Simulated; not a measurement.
**Cu3Pt: a listed cell, distorted in several ways**

Aim: see how energy, forces, stress and gap of Cu3Pt answer to random distortions, swapped elements, other functionals. Nothing is relaxed unless a step says so.

Computed with an electronic-structure code (DFT PBE, scalar-relativistic, plane waves, PAW, unless a step's input says otherwise).

## (1) The structure to begin with

The structure is cubic, space group Pm-3m (No. 221). The conventional cell has a = 3.710 Å, b = 3.710 Å, c = 3.710 Å, α = 90.00°, β = 90.00°, γ = 90.00°. Cu (site symmetry 4/mmm) is surrounded by 4 Pt at 2.62 Å and 8 Cu at 2.62 Å. Pt (site symmetry m-3m) has 12 Cu at 2.62 Å as nearest neighbours.

As a file:

```
Cu Pt
1.0
     3.71000    0.00000    0.00000
     0.00000    3.71000    0.00000
     0.00000    0.00000    3.71000
Cu Pt
3 1
Direct
  0.00000 0.50000 0.50000
  0.50000 0.00000 0.50000
  0.50000 0.50000 0.00000
  0.00000 0.00000 0.00000
```

The structure comes from the Crystallography Open Database.

## (2) A random distortion, cell strained

The change: strain xx, yy, zz, yz, xz, xy = +2.7, +3.5, +3.3, -0.1, +0.3, -0.1 %; atoms moved by 0.15 Å root mean square, at most 0.24 Å.

Contents of input.yaml:

```yaml
crystal:
  lattice:
    - [3.8091683, -0.0038955, 0.0107961]
    - [-0.0038955, 3.8400726, -0.003339]
    - [0.0107961, -0.003339, 3.8339511]
  atoms:
    - { symbol: Cu, position: [-0.0137061995, 0.5081078167, 0.4920485175] }
    - { symbol: Cu, position: [0.5442237197, -0.0477439353, 0.5026226415] }
    - { symbol: Cu, position: [0.4906469003, 0.5376172507, 0.0003207547] }
    - { symbol: Pt, position: [-0.0211644205, 0.0020215633, 0.0050080863] }
basis:
  ecutwfc: 420
kpoints:
  mp_grid: { grid: [10, 10, 10] }
hamiltonian:
  xc: pbe
scf:
  occupations: { method: gaussian, width: 0.1 }
output:
  forces: true
  stress: true
  eigenvalues: true
```

The log of the run:

```text
Warning: RAYON_NUM_THREADS=1 ignored (pool sized by the plan → 1); use --threads N
Engine: dft, aarch64-unknown-linux-gnu
Pseudopotentials: kind: paw
Pseudopotential: Cu, paw, valence charge 19, recommended cutoff 420 eV (normal), Cu.paw
Pseudopotential: Pt, paw, valence charge 18, recommended cutoff 420 eV (normal), Pt.paw
Functional definition: PBE
  parameter kappa = 0.804
  parameter beta = 0.06672455060314922
  exchange = pbe_x(kappa = kappa, mu = beta*pi^2/3)
  correlation = pbe_c(beta = beta)
Crystal: 4 atoms, lattice volume = 56.081 Å³
Basis set: ecut = 420 eV, 1089 PW (Γ), exchange–correlation on 54×54×54 points (8 copies of the dense FFT grid, shifted against one another)
Bands: 45, of which v1, the nominal top of the filled ones, is band 38 counted from 1 (37 counted from 0)
Symmetry: 1 space group operations
Space group: P1 (ITA 1), of the structure as read, at distance tolerance 3.8e-5 Å
k-points: 504 of 1000 (time reversal used)
Non-local potential: Cu, projectors of the file, l = 0: 3, l = 1: 2, l = 2: 3, l = 3: 1
Non-local potential: Pt, projectors of the file, l = 0: 3, l = 1: 2, l = 2: 2, l = 3: 1
PAW form: soft (Blöchl's): semilocal exchange-correlation on the pseudo side does not see the compensation charge
PAW one-centre angular grid: Cu, 590 points (default); XC on 64 Gauss nodes
PAW one-centre angular grid: Pt, 590 points (default); XC on 64 Gauss nodes
Initial density: superposition of atomic densities (neutral atoms: chi_scale 0, normalization atom), corrected by the library's trained network
Initial wavefunctions: pseudopotential atomic-orbital guess
Functional: x = pbe(κ = 0.804, μ = 0.2195149727645171), c = pbe(β = 0.06672455060314922)
SCF iter   1: F=—  HF=-32398.606055 eV  |F-HF|=—  |Δ(HF+E_count)|=         —  Δρ=2.11e-3  dr2=1.08e-3  ethr=1.77e-3  ⟨swp⟩=5.5  Hψ=72937  notcnv=0  defer=273
preconditioner: auto → Kerker (q_TF=auto, 2.864 Å⁻¹)  [metal: Δε(μ)=0.003 eV  Ē_g=9.025 eV  σ=0.100 eV  W_gap=0.02  n_scr=26 (ndim 8)  ℏωp=32.5 eV  f_vac=0.000  D(μ)=1.52/eV (n_scr^D=6)]
SCF iter   2: F=—  HF=-32398.606967 eV  |F-HF|=—  |Δ(HF+E_count)|=   9.12e-4  Δρ=1.04e-3  dr2=2.35e-4  ethr=1.44e-6  ⟨swp⟩=3.2  Hψ=54220  notcnv=0  defer=286
SCF iter   3: F=—  HF=-32398.607111 eV  |F-HF|=—  |Δ(HF+E_count)|=   1.45e-4  Δρ=4.76e-4  dr2=9.48e-5  ethr=3.13e-7  ⟨swp⟩=2.6  Hψ=35745  notcnv=0  defer=286
SCF iter   4: F=—  HF=-32398.607107 eV  |F-HF|=—  |Δ(HF+E_count)|=   4.88e-6  Δρ=1.15e-4  dr2=8.22e-6  ethr=1.26e-7  ⟨swp⟩=2.4  Hψ=29530  notcnv=0  defer=286
SCF iter   5: F=—  HF=-32398.607108 eV  |F-HF|=—  |Δ(HF+E_count)|=   1.52e-6  Δρ=4.74e-5  dr2=1.66e-6  ethr=1.10e-8  ⟨swp⟩=2.1  Hψ=29238  notcnv=0  defer=286
SCF iter   6: F=—  HF=-32398.607108 eV  |F-HF|=—  |Δ(HF+E_count)|=   1.72e-7  Δρ=1.52e-5  dr2=1.65e-7  ethr=2.21e-9  ⟨swp⟩=2.0  Hψ=31267  notcnv=0  defer=286
SCF iter   7: F=-32398.607108 eV  HF=-32398.607108 eV  |F-HF|=4.11e-8  |Δ(HF+E_count)|=   6.13e-9  Δρ=1.02e-5  dr2=4.35e-8  ethr=1.33e-10  ⟨swp⟩=7.7  Hψ=91615  notcnv=0
SCF 1 converged in 7 iterations: F = -32398.607108 eV  dr2 = 4.35e-8
SCF converged after 7 iterations
Free energy (F): -32398.607108 eV
Harris-Foulkes:  -32398.607108 eV  (|F-HF|=4.11e-8)
Internal energy: -32398.599477 eV  (E = F + TS)
E sigma→0 (E₀):  -32398.603293 eV
Entropy (-TS):   -0.007631 eV (-1.908 meV/atom)
Fermi energy:    16.001415 eV
--- Per-component energies (eV) ---
  E_band       = -1331.709752
  E_kinetic    = 1534.116213
  E_local      = -14648.256361  (includes V_loc(G=0)·N_el)
  E_nonlocal   = 1376.724740
  E_hartree    = 6353.561746
  E_xc         = -527.573682
  E_vxc        = -645.597074  (∫ρ·V_xc dr)
  E_paw        = -14449.002754  (= ΣΔE_a)
  E_vpaw       = -1655.835386  (= ΣTr[D̂ρ^β])
  E_aug_tail   = 0.001098  (compensation charges beyond the density's cutoff)
  E_ewald      = -12038.170478
  E_smearing   = -0.007631  (= −TS)
  E_closure    = 0.000000  (closes the sum)
  Σ components = -32398.607108   (vs F -32398.607108, Δ=0.00e0)
--- Forces (eV/Å), atoms counted from 1 ---
  atom   1  Cu     0.52426478    -0.59966732     0.19498850
  atom   2  Cu    -1.30857421     1.02189644     0.08007514
  atom   3  Cu    -0.28543146    -1.00206062    -0.02616065
  atom   4  Pt     1.06976859     0.57980951    -0.24890124
  max |Σ_I F_I| component: 2.77e-5 eV/Å
--- Stress (GPa, compression-positive) ---
       -6.601842      -0.406736      -0.520886
       -0.406736      -7.422736      -0.094426
       -0.520886      -0.094427      -5.890178
  P = ⅓ Tr σ = -6.6383 GPa (-66.383 kbar)
--- Band table (eV; the first three rows and the last of 504) ---
  k-point 0: bands = ["-95.9523", "-95.9157", "-95.9125", "-81.6494", "-53.3559", "-53.3523", "-53.3299", "-53.3027", "-53.2970", "-53.2868", "-53.2779", "-53.2729", "-53.2711", "-35.8861", "-35.8780", "-35.8641", "7.5342", "11.2053", "11.2561", "11.8834", "11.9963", "12.0240", "12.1408", "13.5293", "13.5550", "13.7540", "14.3029", "14.3831", "14.7667", "14.8179", "14.8961", "14.9092", "15.2899", "15.3534", "15.7729", "15.8403", "15.8594", "17.9791", "18.1177", "18.2762", "22.4160", "23.7653", "23.9585", "27.3327", "27.3757"]
  k-point 1: bands = ["-95.9523", "-95.9157", "-95.9125", "-81.6494", "-53.3561", "-53.3516", "-53.3300", "-53.3028", "-53.2967", "-53.2866", "-53.2781", "-53.2733", "-53.2713", "-35.8865", "-35.8780", "-35.8641", "7.6502", "11.2505", "11.3060", "11.9173", "12.0147", "12.0653", "12.1766", "13.4950", "13.5775", "13.7774", "14.2441", "14.3806", "14.6798", "14.7739", "14.8399", "14.8907", "15.1940", "15.3264", "15.6273", "15.6662", "15.8592", "17.3522", "18.4597", "18.6055", "22.6876", "23.7169", "24.5078", "27.0825", "27.3819"]
  k-point 2: bands = ["-95.9522", "-95.9155", "-95.9128", "-81.6494", "-53.3563", "-53.3498", "-53.3304", "-53.3032", "-53.2959", "-53.2862", "-53.2788", "-53.2744", "-53.2718", "-35.8877", "-35.8780", "-35.8641", "7.9925", "11.3463", "11.4432", "12.0127", "12.0904", "12.1515", "12.3002", "13.3976", "13.6417", "13.8354", "14.0597", "14.3219", "14.4775", "14.5532", "14.7299", "14.8480", "15.0120", "15.2252", "15.2870", "15.4346", "15.8554", "16.1911", "19.2521", "19.3778", "22.9440", "23.5085", "26.0473", "26.5454", "26.7465"]
  k-point 503: bands = ["-95.9517", "-95.9145", "-95.9143", "-81.6492", "-53.3657", "-53.3473", "-53.3329", "-53.2997", "-53.2957", "-53.2922", "-53.2765", "-53.2744", "-53.2637", "-35.8897", "-35.8816", "-35.8677", "11.0037", "11.0712", "11.1241", "11.6823", "13.2787", "13.4204", "13.4397", "13.5163", "13.5376", "13.6727", "13.7414", "13.7764", "14.6867", "14.7270", "14.7946", "15.1419", "15.1713", "15.2388", "15.4179", "15.4962", "15.6786", "15.9221", "15.9720", "16.2222", "19.2622", "20.7025", "20.8245", "20.9126", "34.3630"]
```

It took 93 s on 1 thread of an Arm CPU, shared host; peak memory 1 GiB.

Sizes of the forces (eV/Å): Cu1 0.82, Cu2 1.66, Cu3 1.04, Pt4 1.24.

## (3) Random moves and strain, cell strained

The change: strain xx, yy, zz, yz, xz, xy = +1.1, +4.0, +3.6, -0.1, +3.0, +1.7 %; atoms moved by 0.10 Å root mean square, at most 0.14 Å.

Contents of input.yaml:

```yaml
crystal:
  lattice:
    - [3.7504761, 0.0641459, 0.1113]
    - [0.0641459, 3.8571015, -0.0041181]
    - [0.1113, -0.0041181, 3.8443762]
  atoms:
    - { symbol: Cu, position: [0.0263854447, 0.4824851752, 0.4792830189] }
    - { symbol: Cu, position: [0.4830619946, 0.0066226415, 0.4969299191] }
    - { symbol: Cu, position: [0.4811752022, 0.4927412399, 0.008245283] }
    - { symbol: Pt, position: [0.0093773585, 0.018148248, 0.0155390836] }
basis:
  ecutwfc: 420
kpoints:
  mp_grid: { grid: [10, 10, 10] }
hamiltonian:
  xc: pbe
scf:
  occupations: { method: gaussian, width: 0.1 }
output:
  forces: true
  stress: true
  eigenvalues: true
  populations: true
```

The log of the run, cut to the lines that bear on the results:

```text
Warning: RAYON_NUM_THREADS=1 ignored (pool sized by the plan → 1); use --threads N
[...]
[... 4 set-up lines as earlier in the session ...]
[...]
Crystal: 4 atoms, lattice volume = 55.549 Å³
Basis set: ecut = 420 eV, 1091 PW (Γ), exchange–correlation on 54×54×54 points (8 copies of the dense FFT grid, shifted against one another)
Bands: 45, of which v1, the nominal top of the filled ones, is band 38 counted from 1 (37 counted from 0)
[... 2 set-up lines as earlier in the session ...]
k-points: 504 of 1000 (time reversal used)
[...]
SCF converged after 7 iterations
Free energy (F): -32398.702320 eV
[...]
E sigma→0 (E₀):  -32398.699121 eV
Entropy (-TS):   -0.006399 eV (-1.600 meV/atom)
Fermi energy:    16.224736 eV
[...]
--- Forces (eV/Å), atoms counted from 1 ---
  atom   1  Cu    -0.77126682     0.75936705     0.87903647
  atom   2  Cu     0.62037501    -0.34830691     0.22362146
  atom   3  Cu     0.76689488     0.40736525    -0.45874536
  atom   4  Pt    -0.61601035    -0.81841833    -0.64390145
[...]
--- Stress (GPa, compression-positive) ---
       -5.530772      -1.682690      -3.968173
       -1.682690      -7.259842       1.128311
       -3.968173       1.128311      -6.399117
  P = ⅓ Tr σ = -6.3966 GPa (-63.966 kbar)
--- Band table (eV; the first three rows and the last of 504) ---
[...]
--- Löwdin populations: 4 sites ---
  site symbol       q [e]
     0     Cu     18.7221
     1     Cu     18.7307
     2     Cu     18.7297
     3     Pt     18.2711
  spilling = 0.007286 (of n_electrons = 75.000000)
```

Run time: 2 min. Hardware: 1 thread of an Arm CPU, shared host; peak memory 0.99 GiB.

By site:

```
atom  Löwdin electrons
 Cu1             18.72
 Cu2             18.73
 Cu3             18.73
 Pt4             18.27
```

The Löwdin counts miss 0.55 of the 75 electrons, which the atomic orbitals do not span, so they are no charges.

## (4) Functional and cell changed: r2SCAN

The change: strain xx, yy, zz, yz, xz, xy = -3.5, -3.5, -3.5, +0.0, +0.0, +0.0 %.

Contents of input.yaml:

```yaml
crystal:
  lattice:
    - [3.5804468, 0.0, 0.0]
    - [0.0, 3.5804468, 0.0]
    - [0.0, 0.0, 3.5804468]
  atoms:
    - { symbol: Cu, position: [0.0, 0.5, 0.5] }
    - { symbol: Cu, position: [0.5, 0.0, 0.5] }
    - { symbol: Cu, position: [0.5, 0.5, 0.0] }
    - { symbol: Pt, position: [0.0, 0.0, 0.0] }
basis:
  ecutwfc: 500
kpoints:
  mp_grid: { grid: [12, 12, 12] }
hamiltonian:
  xc: r2scan
scf:
  occupations: { method: gaussian, width: 0.1 }
output:
  forces: true
  stress: true
  eigenvalues: true
  populations: true
```

The log of the run, cut to the lines that bear on the results:

```text
Warning: RAYON_NUM_THREADS=1 ignored (pool sized by the plan → 1); use --threads N
[...]
[... 1 set-up line as earlier in the session ...]
Pseudopotential: Cu, paw, valence charge 19, recommended cutoff 500 eV (meta_gga), Cu.paw
Pseudopotential: Pt, paw, valence charge 18, recommended cutoff 500 eV (meta_gga), Pt.paw
Functional definition: r2SCAN
[...]
Crystal: 4 atoms, lattice volume = 45.900 Å³
Basis set: ecut = 500 eV, 1189 PW (Γ), exchange–correlation on 108×108×108 points (64 copies of the dense FFT grid, shifted against one another)
Bands: 45, of which v1, the nominal top of the filled ones, is band 38 counted from 1 (37 counted from 0)
Symmetry: 48 space group operations
Space group: Pm-3m (ITA 221), of the structure as read, at distance tolerance 3.6e-5 Å
k-points: 84 of 1728
[...]
SCF converged after 9 iterations
Free energy (F): -32430.905719 eV
[...]
E sigma→0 (E₀):  -32430.902529 eV
Entropy (-TS):   -0.006379 eV (-1.595 meV/atom)
Fermi energy:    20.576131 eV
[...]
--- Forces (eV/Å), atoms counted from 1 ---
  atom   1  Cu     0.00000000     0.00000000     0.00000000
  atom   2  Cu     0.00000000    -0.00000000     0.00000000
  atom   3  Cu     0.00000000     0.00000000    -0.00000000
  atom   4  Pt    -0.00000000    -0.00000000    -0.00000000
[...]
--- Stress (GPa, compression-positive) ---
       20.235054       0.000000       0.000000
       -0.000000      20.235054       0.000000
        0.000000       0.000000      20.235054
  P = ⅓ Tr σ = 20.2351 GPa (202.351 kbar)
--- Band table (eV; the first three rows and the last of 84) ---
[...]
--- Löwdin populations: 4 sites ---
  site symbol       q [e]
     0     Cu     18.7095
     1     Cu     18.7095
     2     Cu     18.7095
     3     Pt     18.2939
  spilling = 0.007702 (of n_electrons = 75.000000)
```

Run time: 22 s. Hardware: 1 thread of an Arm CPU, shared host; peak memory 0.51 GiB.

By site:

```
atom  Löwdin electrons
 Cu1             18.71
 Cu2             18.71
 Cu3             18.71
 Pt4             18.29
```

The Löwdin counts miss 0.58 of the 75 electrons, which the atomic orbitals do not span, so they are no charges.

## (5) Another functional, on a distorted cell: r2SCAN

The change: strain xx, yy, zz, yz, xz, xy = -2.0, -2.0, -2.0, +0.0, +0.0, +0.0 %.

input.yaml: that of step 4 with these lines changed.

```diff
@@ -2,5 +2,5 @@
   lattice:
-    - [3.5804468, 0.0, 0.0]
-    - [0.0, 3.5804468, 0.0]
-    - [0.0, 0.0, 3.5804468]
+    - [3.6370614, 0.0, 0.0]
+    - [0.0, 3.6370614, 0.0]
+    - [0.0, 0.0, 3.6370614]
   atoms:
@@ -22,2 +22 @@
   eigenvalues: true
-  populations: true
```

The log of the run, cut to the lines that bear on the results:

```text
Warning: RAYON_NUM_THREADS=1 ignored (pool sized by the plan → 1); use --threads N
[...]
[... 4 set-up lines as earlier in the session ...]
[...]
Crystal: 4 atoms, lattice volume = 48.112 Å³
Basis set: ecut = 500 eV, 1213 PW (Γ), exchange–correlation on 108×108×108 points (64 copies of the dense FFT grid, shifted against one another)
Bands: 45, of which v1, the nominal top of the filled ones, is band 38 counted from 1 (37 counted from 0)
[... 2 set-up lines as earlier in the session ...]
k-points: 84 of 1728
[...]
SCF iter   1: F=—  HF=-32431.155934 eV  |F-HF|=—  |Δ(HF+E_count)|=         —  Δρ=3.68e-2  dr2=3.59e-1  dr2_τ=1.32e-2  ethr=1.77e-3  ⟨swp⟩=5.4  Hψ=12172  notcnv=0  defer=49
[...]
SCF iter   9: F=-32431.097059 eV  HF=-32431.097059 eV  |F-HF|=1.91e-8  |Δ(HF+E_count)|=   1.29e-7  Δρ=7.38e-6  dr2=3.33e-8  dr2_τ=5.66e-10  ethr=1.33e-10  ⟨swp⟩=8.3  Hψ=16096  notcnv=0
[...]
SCF converged after 9 iterations
Free energy (F): -32431.097059 eV
[...]
E sigma→0 (E₀):  -32431.093780 eV
Entropy (-TS):   -0.006558 eV (-1.639 meV/atom)
Fermi energy:    19.351028 eV
[...]
--- Forces (eV/Å), atoms counted from 1 ---
  atom   1  Cu     0.00000000    -0.00000000    -0.00000000
  atom   2  Cu     0.00000000    -0.00000000     0.00000000
  atom   3  Cu     0.00000000    -0.00000000     0.00000000
  atom   4  Pt     0.00000000     0.00000000    -0.00000000
[...]
--- Stress (GPa, compression-positive) ---
        8.032383      -0.000000      -0.000000
       -0.000000       8.032383       0.000000
       -0.000000       0.000000       8.032383
  P = ⅓ Tr σ = 8.0324 GPa (80.324 kbar)
--- Band table (eV; the first three rows and the last of 84) ---
[...]
```

It took 21 s on 1 thread of an Arm CPU, shared host; peak memory 0.52 GiB.

## (6) Substitution of an element: Pt → W, probe on a coarse mesh

The change: W takes all sites of Pt, and lengths are scaled by 1.029 as a first guess of the size; strain xx, yy, zz, yz, xz, xy = +0.0, +0.0, +0.0, +0.0, +0.0, +0.0 %.

Contents of input.yaml:

```yaml
crystal:
  lattice:
    - [3.8176820247, 0.0, 0.0]
    - [0.0, 3.8176820247, 0.0]
    - [0.0, 0.0, 3.8176820247]
  atoms:
    - { symbol: Cu, position: [0.0, 0.5, 0.5] }
    - { symbol: Cu, position: [0.5, 0.0, 0.5] }
    - { symbol: Cu, position: [0.5, 0.5, 0.0] }
    - { symbol: W, position: [0.0, 0.0, 0.0] }
basis:
  ecutwfc: 420
kpoints:
  mp_grid: { grid: [6, 6, 6] }
hamiltonian:
  xc: pbe
scf:
  occupations: { method: gaussian, width: 0.1 }
output:
  forces: true
  stress: true
  eigenvalues: true
```

The log of the run, cut to the lines that bear on the results:

```text
[...]
SCF converged after 8 iterations
Free energy (F): -30258.044602 eV
[...]
E sigma→0 (E₀):  -30258.024596 eV
Entropy (-TS):   -0.040012 eV (-10.003 meV/atom)
Fermi energy:    16.489740 eV
[...]
--- Forces (eV/Å), atoms counted from 1 ---
  atom   1  Cu     0.00000000     0.00000000     0.00000000
  atom   2  Cu     0.00000000    -0.00000000    -0.00000000
  atom   3  Cu     0.00000000    -0.00000000     0.00000000
  atom   4  W     -0.00000000     0.00000000     0.00000000
[...]
--- Stress (GPa, compression-positive) ---
       -8.007100      -0.000000       0.000000
       -0.000000      -8.007100       0.000000
        0.000000       0.000000      -8.007100
  P = ⅓ Tr σ = -8.0071 GPa (-80.071 kbar)
--- Band table (eV; the first three rows and the last of 20) ---
[...]
```

Wall time 2.4 s (1 thread of an Arm CPU, shared host); peak memory 0.34 GiB.

## (7) One element swapped: Pt → W

input.yaml: that of step 6 with these lines changed.

```diff
@@ -13,3 +13,3 @@
 kpoints:
-  mp_grid: { grid: [6, 6, 6] }
+  mp_grid: { grid: [12, 12, 12] }
 hamiltonian:
```

The log of the run, cut to the lines that bear on the results:

```text
Warning: RAYON_NUM_THREADS=1 ignored (pool sized by the plan → 1); use --threads N
[...]
[... 2 set-up lines as earlier in the session ...]
Pseudopotential: W, paw, valence charge 14, recommended cutoff 420 eV (normal), W.paw
[... 1 set-up line as earlier in the session ...]
[...]
Crystal: 4 atoms, lattice volume = 55.642 Å³
Basis set: ecut = 420 eV, 1045 PW (Γ), exchange–correlation on 54×54×54 points (8 copies of the dense FFT grid, shifted against one another)
Bands: 43, of which v1, the nominal top of the filled ones, is band 36 counted from 1 (35 counted from 0)
[... 1 set-up line as earlier in the session ...]
Space group: Pm-3m (ITA 221), of the structure as read, at distance tolerance 3.8e-5 Å
k-points: 84 of 1728
[...]
SCF iter   1: F=—  HF=-30258.045311 eV  |F-HF|=—  |Δ(HF+E_count)|=         —  Δρ=1.03e-2  dr2=8.66e-2  ethr=1.77e-3  ⟨swp⟩=5.7  Hψ=11547  notcnv=0  defer=22
[...]
SCF iter   7: F=-30258.034638 eV  HF=-30258.034638 eV  |F-HF|=1.64e-8  |Δ(HF+E_count)|=   1.45e-8  Δρ=7.87e-6  dr2=2.37e-8  ethr=1.41e-10  ⟨swp⟩=7.9  Hψ=15073  notcnv=0
[...]
SCF converged after 7 iterations
Free energy (F): -30258.034638 eV
[...]
E sigma→0 (E₀):  -30258.014853 eV
Entropy (-TS):   -0.039570 eV (-9.893 meV/atom)
Fermi energy:    16.508573 eV
[...]
--- Forces (eV/Å), atoms counted from 1 ---
  atom   1  Cu     0.00000000    -0.00000000    -0.00000000
  atom   2  Cu     0.00000000    -0.00000000    -0.00000000
  atom   3  Cu     0.00000000     0.00000000    -0.00000000
  atom   4  W      0.00000000     0.00000000    -0.00000000
[...]
--- Stress (GPa, compression-positive) ---
       -8.031884       0.000000       0.000000
       -0.000000      -8.031884       0.000000
        0.000000       0.000000      -8.031884
  P = ⅓ Tr σ = -8.0319 GPa (-80.319 kbar)
--- Band table (eV; the first three rows and the last of 84) ---
[...]
```

Wall time 7.5 s (1 thread of an Arm CPU, shared host); peak memory 0.42 GiB.

## (8) Summary of results

```
step                                             case  energy (meV/atom)  pressure (GPa)  largest force (eV/Å)  gap on the mesh (eV)
   2               a random distortion, cell strained               +0.0            -6.6                  1.66                  0.00
   3           random moves and strain, cell strained              -24.0            -6.4                  1.39                  0.00
   4              functional and cell changed: r2SCAN                n/a            20.2                  0.00                  0.00
   5  another functional, on a distorted cell: r2SCAN                n/a             8.0                  0.00                  0.00
   7                      one element swapped: Pt → W                n/a            -8.0                  0.00                  0.00
```

Energies are counted from step 2, with the smearing taken to zero. Other atoms or functionals have another zero of energy (n/a). A gap of 0.00 means none on the mesh at this level.

Among the distorted cells of the listed formula and level the largest force, 1.66 eV/Å, acts on Cu2 in step 2. The distorted cells of the listed formula and level show no gap on the mesh. Spin-orbit coupling is left out for Pt, W.
